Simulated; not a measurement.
# H12O4Si4Ti: one molecule under many settings, part 2 of 2

Gaussian basis; the settings change from run to run.

## (8) LC-wPBE/def2-SVPD

Set apart from the defaults: unrestricted orbitals, coordinates scaled by 0.92, the search for lower states set to off.

The input, in.yaml:

```yaml
crystal:
  periodic: [false, false, false]
  atoms:
    - {symbol: Si, position_ang: [2.211918, 1.356518, -1.776116]}
    - {symbol: O, position_ang: [1.150765, 0.710817, -0.924717]}
    - {symbol: Ti, position_ang: [-0.006226, 0.000518, 0.002358]}
    - {symbol: O, position_ang: [-0.785246, -1.148379, -0.878437]}
    - {symbol: Si, position_ang: [-1.501620, -2.198980, -1.685223]}
    - {symbol: O, position_ang: [-1.085787, 1.137162, 0.497561]}
    - {symbol: Si, position_ang: [-2.072882, 2.179501, 0.952567]}
    - {symbol: O, position_ang: [0.695532, -0.697535, 1.314947]}
    - {symbol: Si, position_ang: [1.341002, -1.335143, 2.516894]}
    - {symbol: H, position_ang: [1.956036, 2.694432, -1.889191]}
    - {symbol: H, position_ang: [2.210140, 0.787455, -3.018862]}
    - {symbol: H, position_ang: [3.436285, 1.175917, -1.195989]}
    - {symbol: H, position_ang: [-2.830581, -1.888943, -1.762633]}
    - {symbol: H, position_ang: [-1.354226, -3.417266, -1.083270]}
    - {symbol: H, position_ang: [-0.972705, -2.248006, -2.944622]}
    - {symbol: H, position_ang: [-1.710721, 3.400173, 0.455473]}
    - {symbol: H, position_ang: [-2.086159, 2.231388, 2.318354]}
    - {symbol: H, position_ang: [-3.320901, 1.856513, 0.498303]}
    - {symbol: H, position_ang: [0.831179, -0.780977, 3.657602]}
    - {symbol: H, position_ang: [2.691252, -1.126950, 2.475213]}
    - {symbol: H, position_ang: [1.088498, -2.678465, 2.512845]}
basis:
  gaussian: {orbitals: def2-SVPD}
magnetization: {spin_polarized: true, initial_magnetization: 0}
hamiltonian: {xc: {name: LC-wPBE}}
scf: {lower_state_search: off}
output: {forces: true}
```

Run with:

```console
$ dft run in.yaml --threads 4 --pin off --events-out ev --progress --plain --max-ram 46080MiB --backend cuda --devices 0, --max-vram 37GiB
```

Standard output, shortened:

```text
Functional definition: LC-wPBE
  name "LC-wPBE"
  cite "Vydrov & Scuseria, J. Chem. Phys. 125, 234109 (2006) doi:10.1063/1.2409292"
  cite "Heyd & Scuseria, J. Chem. Phys. 120, 7274 (2004) doi:10.1063/1.1668634"
  cite "Ernzerhof & Perdew, J. Chem. Phys. 109, 3313 (1998) doi:10.1063/1.476928"
  cite "Perdew, Burke & Ernzerhof, Phys. Rev. Lett. 77, 3865 (1996) doi:10.1103/PhysRevLett.77.3865"
  parent pbe
[...]
2796 factors; their error is unknown
1421 factors; integrals over basis functions are off by at most 6.4e-6 eV
[...]
mean field -62975.04686582 eV, -2314.2902862990 hartree, gradient 4.2e-6 eV, S^2 0.000000; 0 other end points of the search recorded, 0 dependent functions left out
[...]
reference -62975.04686584 eV, -2314.2902862997 hartree; 61, 61 occupied and 257, 257 virtual orbitals, 2796 factors
Total energy: -62975.04686584 eV, -2314.2902862997 hartree
[...]
Atom 13 at    -1.354226    -3.417266    -1.083270 Å, force     0.271441    -2.817150     1.282425 eV/Å
Atom 14 at    -0.972705    -2.248006    -2.944622 Å, force     1.126222    -0.196516    -2.889727 eV/Å
Atom 15 at    -1.710721     3.400173     0.455473 Å, force     0.730083     2.821702    -1.076464 eV/Å
Atom 16 at    -2.086159     2.231388     2.318354 Å, force    -0.111559     0.202350     3.099092 eV/Å
Atom 17 at    -3.320901     1.856513     0.498303 Å, force    -2.879347    -0.637802    -0.980418 eV/Å
Atom 18 at     0.831179    -0.780977     3.657602 Å, force    -1.089306     1.189767     2.656357 eV/Å
Atom 19 at     2.691252    -1.126950     2.475213 Å, force     3.079776     0.414123     0.005896 eV/Å
Atom 20 at     1.088498    -2.678465     2.512845 Å, force    -0.512448    -3.063339     0.090102 eV/Å
Dipole moment:     0.000108     0.000067    -0.000027 e Å
Checks for a lower state left out: stability, starts, cluster_reference, orbital_swaps, neighbouring_geometries, increment
```

Wall time 3.3 s (1 × H100 (card shared with other runs) with 4 threads of AMD EPYC 7R13, shared host); peak host memory 1 GiB.

Largest force 4.786 eV/Å, dipole 0.00 D, ⟨S²⟩ 0.000.

## (9) wB97X/aug-cc-pVDZ

Options: charge +1, multiplicity 2.

The input, in.yaml:

```yaml
crystal:
  periodic: [false, false, false]
  atoms:
    - {symbol: Si, position_ang: [2.404259, 1.474476, -1.930561]}
    - {symbol: O, position_ang: [1.250832, 0.772627, -1.005127]}
    - {symbol: Ti, position_ang: [-0.006768, 0.000563, 0.002563]}
    - {symbol: O, position_ang: [-0.853529, -1.248238, -0.954823]}
    - {symbol: Si, position_ang: [-1.632195, -2.390196, -1.831764]}
    - {symbol: O, position_ang: [-1.180204, 1.236045, 0.540827]}
    - {symbol: Si, position_ang: [-2.253133, 2.369022, 1.035399]}
    - {symbol: O, position_ang: [0.756013, -0.758191, 1.429290]}
    - {symbol: Si, position_ang: [1.457611, -1.451242, 2.735754]}
    - {symbol: H, position_ang: [2.126127, 2.928730, -2.053468]}
    - {symbol: H, position_ang: [2.402326, 0.855930, -3.281372]}
    - {symbol: H, position_ang: [3.735093, 1.278171, -1.299988]}
    - {symbol: H, position_ang: [-3.076719, -2.053198, -1.915905]}
    - {symbol: H, position_ang: [-1.471985, -3.714420, -1.177468]}
    - {symbol: H, position_ang: [-1.057288, -2.443485, -3.200676]}
    - {symbol: H, position_ang: [-1.859479, 3.695840, 0.495080]}
    - {symbol: H, position_ang: [-2.267564, 2.425422, 2.519950]}
    - {symbol: H, position_ang: [-3.609675, 2.017949, 0.541633]}
    - {symbol: H, position_ang: [0.903456, -0.848888, 3.975655]}
    - {symbol: H, position_ang: [2.925274, -1.224946, 2.690448]}
    - {symbol: H, position_ang: [1.183150, -2.911374, 2.731353]}
basis:
  gaussian: {orbitals: aug-cc-pVDZ}
total_charge: 1
magnetization: {spin_polarized: true, initial_magnetization: 1}
hamiltonian: {xc: {name: wB97X}}
output: {forces: true}
```

The command is unchanged.

Standard output, shortened:

```text
Functional definition: wB97X
  name "wB97X"
  cite "Chai & Head-Gordon, J. Chem. Phys. 128, 084106 (2008) doi:10.1063/1.2834918"
  cite "Becke, J. Chem. Phys. 107, 8554 (1997) doi:10.1063/1.475007"
[...]
  # The coefficients of nought are those of the uniform gas.
[...]
      + exact_x_lr(omega)
[...]
      + integral(e_c_pw_opposite_spin*poly(b97_u_opposite, 1, cos1, cos2, cos3, cos4))
3590 factors; integrals over basis functions are off by at most 6.7e-4 eV
1309 factors; integrals over basis functions are off by at most 1.0e-5 eV
[...]
mean field -63006.45140214 eV, -2315.4443817218 hartree, gradient 5.0e-9 eV, S^2 0.775345; 6 other end points of the search recorded, 0 dependent functions left out
[...]
reference -63006.45129398 eV, -2315.4443777473 hartree; 61, 60 occupied and 306, 307 virtual orbitals, 3590 factors
Total energy: -63006.45129398 eV, -2315.4443777473 hartree
[...]
Atom 11 at     3.735093     1.278171    -1.299988 Å, force     0.013951    -0.127071     0.162667 eV/Å
Atom 12 at    -3.076719    -2.053198    -1.915905 Å, force    -0.066708     0.075809     0.226537 eV/Å
Atom 13 at    -1.471985    -3.714420    -1.177468 Å, force     0.227290    -0.174119     0.412337 eV/Å
Atom 14 at    -1.057288    -2.443485    -3.200676 Å, force     0.243536     0.015357     0.029052 eV/Å
Atom 15 at    -1.859479     3.695840     0.495080 Å, force     0.125292    -0.016740    -0.081440 eV/Å
Atom 16 at    -2.267564     2.425422     2.519950 Å, force     0.103153    -0.145667     0.105116 eV/Å
Atom 17 at    -3.609675     2.017949     0.541633 Å, force    -0.027748    -0.185288    -0.087823 eV/Å
Atom 18 at     0.903456    -0.848888     3.975655 Å, force    -0.242643     0.020104    -0.037171 eV/Å
Atom 19 at     2.925274    -1.224946     2.690448 Å, force     0.067974    -0.037787    -0.234895 eV/Å
Atom 20 at     1.183150    -2.911374     2.731353 Å, force    -0.247424    -0.320017    -0.296792 eV/Å
Dipole moment:    -0.037488    -0.858667     0.201657 e Å
```

Run time: 82 s. Hardware: 1 × H100 (card shared with other runs) with 4 threads of AMD EPYC 7R13, shared host; peak host memory 1.6 GiB.

Largest force 3.132 eV/Å, ⟨S²⟩ 0.775.

## (10) B97/6-31G

This run has high accuracy.

in.yaml, as its differences from that of step 9:

```diff
@@ -25,6 +25,5 @@
 basis:
-  gaussian: {orbitals: aug-cc-pVDZ}
-total_charge: 1
-magnetization: {spin_polarized: true, initial_magnetization: 1}
-hamiltonian: {xc: {name: wB97X}}
+  gaussian: {orbitals: 6-31G}
+hamiltonian: {xc: {name: B97}}
+accuracy: high
 output: {forces: true}
```

Run with:

```console
$ dft run in.yaml --threads 4 --pin off --events-out ev --progress --plain --max-ram 46080MiB --backend cpu
```

Standard output, shortened:

```text
Functional definition: B97
  name "B97"
  cite "Becke, J. Chem. Phys. 107, 8554 (1997) doi:10.1063/1.475007"
[...]
      + integral(e_c_pw_opposite_spin*poly(b97_u_opposite, cos0, cos1, cos2))
3590 factors; integrals over basis functions are off by at most 7.3e-8 eV
[...]
mean field -62999.01910616 eV, -2315.1712498827 hartree, gradient 6.5e-8 eV, S^2 0.000000; 0 other end points of the search recorded, 0 dependent functions left out
[...]
reference -62999.01911134 eV, -2315.1712500729 hartree; 61, 61 occupied and 80, 80 virtual orbitals, 3590 factors
Total energy: -62999.01911134 eV, -2315.1712500729 hartree
Atom 0 at     2.404259     1.474476    -1.930561 Å, force     1.544144     0.941684    -1.239171 eV/Å
Atom 1 at     1.250832     0.772627    -1.005127 Å, force    -1.641180    -0.999842     1.316989 eV/Å
[...]
Atom 11 at     3.735093     1.278171    -1.299988 Å, force     0.351592    -0.006822     0.090675 eV/Å
Atom 12 at    -3.076719    -2.053198    -1.915905 Å, force    -0.357087     0.015270    -0.064082 eV/Å
Atom 13 at    -1.471985    -3.714420    -1.177468 Å, force    -0.004861    -0.349126     0.098097 eV/Å
Atom 14 at    -1.057288    -2.443485    -3.200676 Å, force     0.085762    -0.070460    -0.345670 eV/Å
Atom 15 at    -1.859479     3.695840     0.495080 Å, force     0.030814     0.349300    -0.092839 eV/Å
Atom 16 at    -2.267564     2.425422     2.519950 Å, force    -0.058823     0.070862     0.351321 eV/Å
Atom 17 at    -3.609675     2.017949     0.541633 Å, force    -0.353139    -0.018479    -0.082559 eV/Å
Atom 18 at     0.903456    -0.848888     3.975655 Å, force    -0.085133     0.096596     0.339530 eV/Å
Atom 19 at     2.925274    -1.224946     2.690448 Å, force     0.358265     0.013953     0.057627 eV/Å
Atom 20 at     1.183150    -2.911374     2.731353 Å, force    -0.023788    -0.355766     0.066379 eV/Å
Dipole moment:     0.000633     0.000051    -0.000226 e Å
```

It took 38 s on 4 threads of AMD EPYC 7R13, shared host; peak memory 1.7 GiB.

Largest force 2.330 eV/Å, dipole 0.00 D.

## (11) The runs in one table

```csv
level,charge,multiplicity,geometry,functions,energy (eV),time
B97M-V/cc-pVTZ-DK,0,1,relaxed,492,-63197.812,7.5 s
B2PLYP/def2-SVPD,0,1,shaken,318,-62962.130,2.8 s
PBE0/6-31G,0,1,relaxed,141,-62980.753,7 s
B97/def2-TZVPD,0,1,relaxed,488,-63014.969,2.8 s
HF/def2-TZVPP,0,1,scaled,524,-62889.444,2.1 s
CAM-B3LYP/def2-TZVPP,0,1,relaxed,524,-63024.011,2.8 s
LC-wPBE/def2-SVPD,0,1,scaled,318,-62975.047,3.3 s
wB97X/aug-cc-pVDZ,1,2,relaxed,367,-63006.451,82 s
B97/6-31G,0,1,relaxed,141,-62999.019,38 s
```

## (12) Summary of results

What follows sums up all 2 parts.

```
                                         quantity                    value
                                             runs                        9
                                         quickest     HF/def2-TZVPP, 2.1 s
                                          slowest  wB97X/aug-cc-pVDZ, 82 s
spread of total energies, same state and geometry                 217.1 eV
                  dipole, same state and geometry           0.00 to 0.00 D
```

**Reading.** wB97X/aug-cc-pVDZ took 39 times as long as HF/def2-TZVPP. The jobs differ in tasks and options as well as level. Total energies at one charge and spin differ by 217 eV between levels, so only differences within one level mean anything. Some of these runs are scalar-relativistic and others not, which shifts the totals of all-electron atoms past neon by eV; core potentials, where a basis has them, take the core out of the total altogether. At the PBE0-D4/def2-TZVP geometry and in the same state, runs without warnings or point charges leave forces up to 2.47 eV/Å (PBE0/6-31G), against 4.8 eV/Å where the atoms were moved.
